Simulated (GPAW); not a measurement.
SnI3 in GPAW: convergence with convergence criteria

Input of the first run (convergence criteria density=0.001 energy=0.01 eigenstates=0.0001); the others differ in this setting and in those tied to it:

The input run.py:

```python
from ase.dft.bandgap import bandgap
from ase.io import read, write
from ase.units import GPa
from gpaw import GPAW, PW

atoms = read('SnI3.xyz')

calc = GPAW(mode=PW(600),
            xc='PBE',
            kpts={'size': (4, 4, 4), 'gamma': True},
            occupations={'name': 'fermi-dirac', 'width': 0.05},
            nbands=30,
            convergence={'density': 0.001, 'energy': 0.01, 'eigenstates': 0.0001},
            maxiter=100,
            txt='gpaw.txt')
atoms.calc = calc
energy = atoms.get_potential_energy()
forces = atoms.get_forces()
stress = atoms.get_stress()
calc.write('gs.gpw')
write('result.traj', atoms)
print(f'Energy: {energy:.6f} eV')
print('Forces (eV/A):')
print(forces.round(4))
print('Stress (GPa):', (stress / GPa).round(3))
print('Fermi level:', round(calc.get_fermi_level(), 4), 'eV')
print(f'Gap: {bandgap(calc)[0]:.4f} eV, direct: {bandgap(calc, direct=True)[0]:.4f} eV')
```

File SnI3.xyz:

```xyz
4
Lattice="6.0151880000 0.0000000000 0.0000000000 0.0000000000 6.0151880000 0.0000000000 0.0000000000 0.0000000000 6.0151880000" Properties=species:S:1:pos:R:3 pbc="T T T"
I      0.0000000000      3.0075940000      0.0000000000
I      0.0000000000      0.0000000000      3.0075940000
I      3.0075940000      0.0000000000      0.0000000000
Sn     0.0000000000      0.0000000000      0.0000000000
```

Potentials or basis: GPAW PAW data sets (gpaw-data 1.2.1), pw.

Launch:

```bash
$ OMP_NUM_THREADS=1 python run.py
```

The cell comes from a database or a generator and needn't be the stable form of this composition.

Hardware: 1 thread of Arm Neoverse V1, with other jobs on the host.

| convergence criteria | energy less the tightest run, at zero smearing (meV/atom) | SCF cycles | CPU time (s) | peak memory (GiB) |
| --- | --- | --- | --- | --- |
| density=0.001 energy=0.01 eigenstates=0.0001 | 0.01 | 7 | 27 | 0.25 |
| default | 0.00 | 9 | 39 | 0.25 |
| density=1e-05 energy=1e-05 | 0.00 | 10 | 42 | 0.25 |
| density=1e-05 forces=0.0001 | 0.00 | 11 | 44 | 0.25 |
| density=1e-06 energy=1e-06 eigenstates=1e-10 | 0.00 | 13 | 53 | 0.25 |

Against the tightest run, the energy stays within 1 meV/atom from density=0.001 energy=0.01 eigenstates=0.0001 on. The tightest run that finished is the yardstick and may itself not be fully converged.

Caveat, for the tightest run too: an odd number of electrons without spin polarisation forces a metal; a magnetic or distorted state may lie lower. The run has no spin-orbit coupling, so splittings on I are missing.
